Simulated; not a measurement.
# H6PtC2: from a guess to a relaxed structure, part 4 of 4

Where does this trial cell of H6PtC2 go when cell and atoms are let free?

DFT PBE, scalar-relativistic, plane waves, PAW. Earlier steps stand in the parts before.

### Step 6. Changed: occupations.method cold, occupations.width 0.001

The input, input.yaml:

```yaml
crystal:
  lattice:
    - [0.0, 2.9365267838, 2.9365267838]
    - [2.9365267838, 0.0, 2.9365267838]
    - [2.9365267838, 2.9365267838, 0.0]
  atoms:
    - { symbol: H, position: [0.6910407977, 0.3089592023, 0.6910407977] }
    - { symbol: H, position: [0.3089592023, 0.3089592023, 0.6910407977] }
    - { symbol: H, position: [0.6910407977, 0.6910407977, 0.3089592023] }
    - { symbol: H, position: [0.3089592023, 0.6910407977, 0.3089592023] }
    - { symbol: H, position: [0.3089592023, 0.6910407977, 0.6910407977] }
    - { symbol: H, position: [0.6910407977, 0.3089592023, 0.3089592023] }
    - { symbol: Pt, position: [0.0, 0.0, 0.0] }
    - { symbol: C, position: [0.25, 0.25, 0.25] }
    - { symbol: C, position: [0.75, 0.75, 0.75] }
basis:
  ecutwfc: 420
kpoints:
  mp_grid: { grid: [12, 12, 12] }
hamiltonian:
  xc: pbe
scf:
  occupations: { method: cold, width: 0.001 }
output:
  forces: true
  eigenvalues: true
  stress: true
```

The run is started by

```bash
$ dft run input.yaml --threads 1 --pin off --max-ram 2560MiB --backend cpu --events-out ev --progress --plain --runs-dir out
```

Standard output, cut to the lines that bear on the results:

```text
Warning: RAYON_NUM_THREADS=1 ignored (pool sized by the plan → 1); use --threads N
[...]
Pseudopotentials: kind: paw
Pseudopotential: H, paw, valence charge 1, recommended cutoff 420 eV (normal), H.paw
Pseudopotential: Pt, paw, valence charge 18, recommended cutoff 420 eV (normal), Pt.paw
Pseudopotential: C, paw, valence charge 4, recommended cutoff 420 eV (normal), C.paw
Functional definition: PBE
[...]
Crystal: 9 atoms, lattice volume = 50.644 Å³
[...]
  atom   5  H     -0.01619877     0.00000000     0.00000000
  atom   6  H      0.01619877    -0.00000000     0.00000000
  atom   7  Pt    -0.00000000    -0.00000000    -0.00000000
  atom   8  C      0.00000000    -0.00000000     0.00000000
[...]
--- Stress (GPa, compression-positive) ---
        0.019090       0.000000       0.000000
       -0.000000       0.019090       0.000000
        0.000000       0.000000       0.019090
  P = ⅓ Tr σ = 0.0191 GPa (0.191 kbar)
--- Band table (eV; the first three rows and the last of 72) ---
[... band rows left out ...]
[...]
```

Run time: 4 s. Hardware: 1 thread of Intel Xeon at 2.70GHz, shared host; peak memory 0.39 GiB.

| run | ending | energy change | pressure (GPa) | gap (eV) | force (eV/Å) | cycles | time |
| --- | --- | --- | --- | --- | --- | --- | --- |
| step 5 | converged | 0 | 0.0 | 0.00 | 0.00 | - | 22 s |
| variant | converged | +0.1 meV/atom (σ→0) | 0.0 | 0.00 | 0.02 | 6 | 4 s |

Changing the smearing hardly moves the energy: +0.1 meV/atom.

### Step 7. Summary of results

What follows sums up all 4 parts. Changes of volume or cell count from the first structure of part 1.

```
                                                              quantity                                                                      value
                                symmetry at the end (tolerance 0.05 Å)                                                space group Fm-3m (No. 225)
                                                     conventional cell  a = 5.873 Å, b = 5.873 Å, c = 5.873 Å, α = 90.00°, β = 90.00°, γ = 90.00°
                                                                volume                                                               5.63 Å³/atom
energy over the elements (uncorrected; H, N, O, F and Cl as molecules)                                                              +1.64 eV/atom
                                                       gap on the mesh                                                               none (metal)
```

**Reading.** The space group Fm-3m (No. 225) is kept, and the volume per atom shrinks by 31.9 % from the first guess. The formation energy is positive, so the separate elements lie lower. No finished test with a distortion of lower symmetry is shown, so the end may be a saddle point. The runs treat Pt without spin-orbit coupling.
